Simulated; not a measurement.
# ScPt3: stress in a strained cell

ScPt3 is deformed so: zz strain of +2 %. What stress and forces result, by LAPW, PAW and all-electron datasets made for the crystal?

Computed with an electronic-structure code (DFT PBEsol, scalar-relativistic, unless a step's input says otherwise).

## 1. The starting structure

It takes space group Pm-3m (No. 221, cubic). Conventional cell: a = 3.954 Å, b = 3.954 Å, c = 3.954 Å, α = 90.00°, β = 90.00°, γ = 90.00°. Sc (site symmetry m-3m) is surrounded by 12 Pt at 2.80 Å. Around Pt (site symmetry 4/mmm) lie 4 Sc at 2.80 Å and 8 Pt at 2.80 Å.

Structure file:

```xyz
4
Lattice="3.9540 0.0000 0.0000 0.0000 3.9540 0.0000 0.0000 0.0000 3.9540" Properties=species:S:1:pos:R:3 pbc="T T T"
Sc    0.0000    0.0000    0.0000
Pt    0.0000    1.9770    1.9770
Pt    1.9770    0.0000    1.9770
Pt    1.9770    1.9770    0.0000
```

Atoms are numbered in the order of the input: Sc1, Pt2, Pt3, Pt4.

## 2. After the deformation

Space group Pm-3m before, P4/mmm after.

## 3. Full-potential LAPW

Contents of input.yaml:

```yaml
crystal:
  lattice:
    - [3.954, 0.0, 0.0]
    - [0.0, 3.954, 0.0]
    - [0.0, 0.0, 4.03308]
  atoms:
    - { symbol: Sc, position: [0.0, 0.0, 0.0] }
    - { symbol: Pt, position: [0.0, 0.5, 0.5] }
    - { symbol: Pt, position: [0.5, 0.0, 0.5] }
    - { symbol: Pt, position: [0.5, 0.5, 0.0] }
kpoints:
  mp_grid: { grid: [9, 9, 9] }
  band_path:
    path:
      - [0.0, 0.0, 0.0]
      - [0.0, 0.5, 0.0]
      - [0.5, 0.5, 0.0]
      - [0.0, 0.0, 0.0]
      - [0.0, 0.0, 0.5]
      - [0.0, 0.5, 0.5]
      - [0.5, 0.5, 0.5]
      - [0.0, 0.0, 0.5]
      - [0.0, 0.5, 0.0]
    npoints: 5
scf:
  occupations: { method: fermi_dirac, width: 0.03 }
hamiltonian:
  xc: pbesol
  pseudopotentials: { kind: all_electron, lapw: { basis_error: 0.0005 } }
output:
  forces: true
  stress: true
  eigenvalues: true
```

On the command line:

```console
> dft run input.yaml --threads 1 --pin off --max-ram 4096MiB --backend cpu --events-out ev --progress --plain --runs-dir out
```

What it wrote, cut to the lines that bear on the results:

```text
LAPW: plane waves up to 8.646 Å⁻¹, error target 5.0e-4 eV per atom; small_component_spin mean_spin; Sc in spheres of 1.398 Å, 11 of its electrons in bands, Dirac shells []; Pt in spheres of 1.398 Å, 42 of its electrons in bands, Dirac shells []
[...]
Pseudopotentials: kind: all_electron
Pseudopotential: Sc, LAPW, valence charge 11, Koelling and Harmon's equation, gaussian nucleus
Pseudopotential: Pt, LAPW, valence charge 42, Koelling and Harmon's equation, gaussian nucleus
Functional definition: PBEsol
[...]
Crystal: 4 atoms, lattice volume = 63.054 Å³
Basis set: ecut = 284.8349085823308 eV, 707 PW (Γ), exchange–correlation at level 2
Bands: 83, of which v1, the nominal top of the filled ones, is band 69 counted from 1 (68 counted from 0)
Symmetry: 16 space group operations
Space group: P4/mmm (ITA 123), of the structure as read, at distance tolerance 4.0e-5 Å
k-points: 75 of 729
[...]
SCF iter   1: F=—  HF=-1523232.463186 eV  |F-HF|=—  |Δ(HF+E_count)|=         —  Δρ=5.45e-2  dr2=3.53e0  ethr=2.57e-3  ⟨swp⟩=2.0  Hψ=38627  notcnv=0
[...]
the basis was enlarged: its passes take 2.0 MiB over the memory plan, 1 of 1 planned eigensolver slots
[...]
SCF iter  13: F=-1523229.810537 eV  HF=-1523229.810537 eV  |F-HF|=5.36e-8  |Δ(HF+E_count)|=   7.68e-9  Δρ=3.79e-6  dr2=2.27e-8  ethr=1.11e-10  ⟨swp⟩=2.0  Hψ=18280  notcnv=0
[...]
NSCF: frozen V_eff on 41 k-points
SCF converged after 13 iterations
Free energy (F): -1523229.810537 eV
[...]
E sigma→0 (E₀):  -1523229.806550 eV
Entropy (-TS):   -0.007975 eV (-1.994 meV/atom)
Fermi energy:    24.265411 eV
[...]
--- Forces (eV/Å), atoms counted from 1 ---
  atom   1  Sc    -0.00000000     0.00000000     0.00000000
  atom   2  Pt     0.00000000     0.00000000     0.00000000
  atom   3  Pt    -0.00000000     0.00000000     0.00000000
  atom   4  Pt    -0.00000000     0.00000000     0.00000000
[...]
--- Stress (GPa, compression-positive) ---
       -3.462046       0.000000       0.000000
        0.000000      -3.462046       0.000000
        0.000000       0.000000      -6.509320
  P = ⅓ Tr σ = -4.4778 GPa (-44.778 kbar)
--- Band table (eV; the first three rows and the last of 75) ---
[...]
```

It took 4.4 min on 1 thread of Arm Neoverse V1, shared host; peak memory 1.1 GiB.

Result: pressure -4.48 GPa; no gap.

## 4. PAW with frozen cores

Contents of input.yaml:

```yaml
crystal:
  lattice:
    - [3.954, 0.0, 0.0]
    - [0.0, 3.954, 0.0]
    - [0.0, 0.0, 4.03308]
  atoms:
    - { symbol: Sc, position: [0.0, 0.0, 0.0] }
    - { symbol: Pt, position: [0.0, 0.5, 0.5] }
    - { symbol: Pt, position: [0.5, 0.0, 0.5] }
    - { symbol: Pt, position: [0.5, 0.5, 0.0] }
kpoints:
  mp_grid: { grid: [9, 9, 9] }
scf:
  occupations: { method: fermi_dirac, width: 0.03 }
hamiltonian:
  xc: pbesol
  pseudopotentials: { kind: paw }
output:
  forces: true
  stress: true
  eigenvalues: true
  efg: { contact_densities: true }
```

On the command line:

```console
> dft run input.yaml --threads 1 --pin off --max-ram 4096MiB --backend cpu --events-out ev --progress --plain --runs-dir out
```

What it wrote, cut to the lines that bear on the results:

```text
Pt: output.efg is read without spin–orbit coupling, which moves field gradients at and beside such atoms by some per cent and up to a factor of two; PAW files take it under magnetization.noncollinear and magnetization.spin_orbit
[...]
Pseudopotentials: kind: paw
Pseudopotential: Sc, paw, valence charge 11, recommended cutoff 420 eV (normal)
Pseudopotential: Pt, paw, valence charge 18, recommended cutoff 420 eV (normal)
Functional definition: PBEsol
[...]
Crystal: 4 atoms, lattice volume = 63.054 Å³
Basis set: ecut = 420 eV, 1229 PW (Γ), exchange–correlation on 54×54×54 points (8 copies of the dense FFT grid, shifted against one another)
Bands: 39, of which v1, the nominal top of the filled ones, is band 33 counted from 1 (32 counted from 0)
Symmetry: 16 space group operations
Space group: P4/mmm (ITA 123), of the structure as read, at distance tolerance 4.0e-5 Å
k-points: 75 of 729
[...]
--- Stress (GPa, compression-positive) ---
       -3.457649       0.000000       0.000000
        0.000000      -3.457649       0.000000
        0.000000       0.000000      -6.501661
  P = ⅓ Tr σ = -4.4723 GPa (-44.723 kbar)
--- PAW observables at the nuclei: V_zz in 10²¹ V/m², potentials from the cell's mean, atoms counted from 1 ---
  atom   1  Sc V_zz =    +0.024839   η = 0.0000   by run symmetry: allowed
            electrostatic potential = -2383.498568 V   contact ρ = 48430.966487 e/Å³
  atom   2  Pt V_zz =    -4.329217   η = 0.4322   by run symmetry: allowed
            electrostatic potential = -16124.833795 V   contact ρ = 12069395.872155 e/Å³
  atom   3  Pt V_zz =    -4.329217   η = 0.4322   by run symmetry: allowed
            electrostatic potential = -16124.833795 V   contact ρ = 12069395.872155 e/Å³
  atom   4  Pt V_zz =    -5.153230   η = 0.0000   by run symmetry: allowed
            electrostatic potential = -16124.813272 V   contact ρ = 12069398.876156 e/Å³
--- Band table (eV; the first three rows and the last of 75) ---
[...]
```

It took 13 s on 1 thread of Arm Neoverse V1, shared host; peak memory 0.48 GiB.

Result: pressure -4.47 GPa; no gap; Vzz Sc1 0.02 (η = 0.00), Pt2 -4.33 (η = 0.43), Pt4 -5.15 (η = 0.00) (10²¹ V/m²).

## 5. All-electron PAW on datasets made for the crystal

input.yaml, as its differences from that of step 4:

```diff
@@ -16,3 +16,3 @@
   xc: pbesol
-  pseudopotentials: { kind: paw }
+  pseudopotentials: { kind: all_electron, datasets: crystal }
 output:
```

On the command line:

```console
> dft run input.yaml --threads 1 --pin off --max-ram 4096MiB --backend cpu --events-out ev --progress --plain --runs-dir out
```

What it wrote, cut to the lines that bear on the results:

```text
[...]
band count auto-derived: 41 (N_el = 65.0; filled up to band 33; 39 by the electrons, moments and atoms)
Pt: output.efg is read without spin–orbit coupling, which moves field gradients at and beside such atoms by some per cent and up to a factor of two; PAW files take it under magnetization.noncollinear and magnetization.spin_orbit
[...]
Pseudopotentials: kind: all_electron
Pseudopotential: Sc, paw, valence charge 11, recommended cutoff 260 eV (normal), Koelling and Harmon's equation, gaussian nucleus
Pseudopotential: Pt, paw, valence charge 18, recommended cutoff 260 eV (normal), Koelling and Harmon's equation, gaussian nucleus
Functional definition: PBEsol
[...]
Crystal: 4 atoms, lattice volume = 63.054 Å³
Basis set: ecut = 260 eV, 619 PW (Γ), exchange–correlation on 48×48×48 points (8 copies of the dense FFT grid, shifted against one another)
[...]
--- Stress (GPa, compression-positive) ---
       -3.459315       0.000000       0.000000
        0.000000      -3.459315       0.000000
        0.000000       0.000000      -6.506587
  P = ⅓ Tr σ = -4.4751 GPa (-44.751 kbar)
--- PAW observables at the nuclei: V_zz in 10²¹ V/m², potentials from the cell's mean, atoms counted from 1 ---
  atom   1  Sc V_zz =    +0.033450   η = 0.0000   by run symmetry: allowed
            electrostatic potential = -2382.062612 V   contact ρ = 48476.315725 e/Å³
  atom   2  Pt V_zz =    -4.315827   η = 0.4489   by run symmetry: allowed
            electrostatic potential = -16121.961538 V   contact ρ = 12062262.337335 e/Å³
  atom   3  Pt V_zz =    -4.315827   η = 0.4489   by run symmetry: allowed
            electrostatic potential = -16121.961538 V   contact ρ = 12062262.337337 e/Å³
  atom   4  Pt V_zz =    -5.148529   η = 0.0000   by run symmetry: allowed
            electrostatic potential = -16121.940105 V   contact ρ = 12062265.294705 e/Å³
--- Band table (eV; the first three rows and the last of 75) ---
[...]
```

It took 55 s on 1 thread of Arm Neoverse V1, shared host; peak memory 0.98 GiB.

In short: pressure -4.48 GPa; no gap; Vzz Sc1 0.03 (η = 0.00), Pt2 -4.32 (η = 0.45), Pt4 -5.15 (η = 0.00) (10²¹ V/m²).

## 6. Side by side

Stress (GPa, compression positive):

```tsv
method	xx	yy	zz	yz	xz	xy
LAPW	-3.46	-3.46	-6.51	0.00	0.00	0.00
PAW	-3.46	-3.46	-6.50	0.00	0.00	0.00
crystal datasets	-3.46	-3.46	-6.51	0.00	0.00	0.00
```

```
          method  pressure (GPa)  Vzz Sc1 (10²¹ V/m²)  Vzz Pt2 (10²¹ V/m²)  Vzz Pt4 (10²¹ V/m²)  SCF cycles, by the record's count
            LAPW           -4.48                    –                    –                    –                                 13
             PAW           -4.47                 0.02                -4.33                -5.15                                  6
crystal datasets           -4.48                 0.03                -4.32                -5.15                                 13
```

## 7. Summary of results

| quantity | value |
| --- | --- |
| pressure | LAPW -4.48, PAW -4.47, crystal datasets -4.48 GPa |
| largest shear or deviatoric stress (LAPW) | 2.03 GPa |

In words: The largest part of the stress beyond the pressure is 2.03 GPa in size, in the zz component; the atoms are carried along and not relaxed. No run of the undeformed cell stands beside it, so pressure and stress hold what the given cell had before the change, as far as its symmetry allows. PAW: stress within 0.01 GPa of LAPW. Crystal datasets: stress within 0.01 GPa of LAPW. Spin-orbit coupling is left out, though the cell holds Pt; in elements this heavy it can shift bands and gaps by tenths of an eV.
